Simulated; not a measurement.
# TeAs: a line through an energy map

Method: DFT PBE+D3(BJ), scalar-relativistic, plane waves, PAW.

### 1 The starting structure

The structure is cubic, space group Fm-3m (No. 225). Conventional cell: a = 5.851 Å, b = 5.851 Å, c = 5.851 Å, α = 90.00°, β = 90.00°, γ = 90.00°. Te (site symmetry m-3m) is surrounded by 6 As at 2.93 Å. As (site symmetry m-3m) has 6 Te at 2.93 Å as nearest neighbours.

As a file:

```cif
data_structure
_symmetry_space_group_name_H-M 'P 1'
_symmetry_Int_Tables_number 1
_cell_length_a 4.1374
_cell_length_b 4.1374
_cell_length_c 4.1374
_cell_angle_alpha 60.000
_cell_angle_beta 60.000
_cell_angle_gamma 60.000
_cell_volume 50.08
loop_
_atom_site_label
_atom_site_type_symbol
_atom_site_fract_x
_atom_site_fract_y
_atom_site_fract_z
_atom_site_occupancy
Te1 Te 0.50000 0.50000 0.50000 1
As1 As 0.00000 0.00000 0.00000 1
```

It goes back to a database entry, which need not be the stable form.

It is the result of an earlier relaxation at this level (volume 25.04 Å³/atom; gap on the mesh: none (metal)).

### 2 The scan

The energy is mapped over two homogeneous strains (x along [1 0 0], y along [0 1 0], z along [0 0 1] of the conventional cell).

First coordinate, normal strain along x: 7 values from −11.0 %. Second coordinate, normal strain along y: 7 values from −11.0 %.

Nothing else is relaxed (symmetry fixes all fractional coordinates). Energies count from the relaxed crystal. Points are written as (first, second).

### 3 Grid point (−3.7 %, −3.7 %)

The input, input.yaml:

```yaml
crystal:
  lattice:
    - [0.0, 2.8182325485, 2.9256021473]
    - [2.8182325485, 0.0, 2.9256021473]
    - [2.8182325485, 2.8182325485, 0.0]
  atoms:
    - { symbol: Te, position: [0.5, 0.5, 0.5] }
    - { symbol: As, position: [0.0, 0.0, 0.0] }
basis:
  ecutwfc: 420
kpoints:
  mp_grid: { grid: [14, 14, 14] }
hamiltonian:
  xc: pbe
  dispersion: d3bj
scf:
  occupations: { method: gaussian, width: 0.15 }
output:
  forces: true
  stress: true
  eigenvalues: true
```

Started as:

```
> dft run input.yaml --threads 1 --pin off --max-ram 2048MiB --backend cpu --events-out ev --progress --plain --runs-dir out
```

What time and memory should one allow on 1 thread of Arm Neoverse V2, shared host?

About 12 s, with a peak of 0.46 GiB.
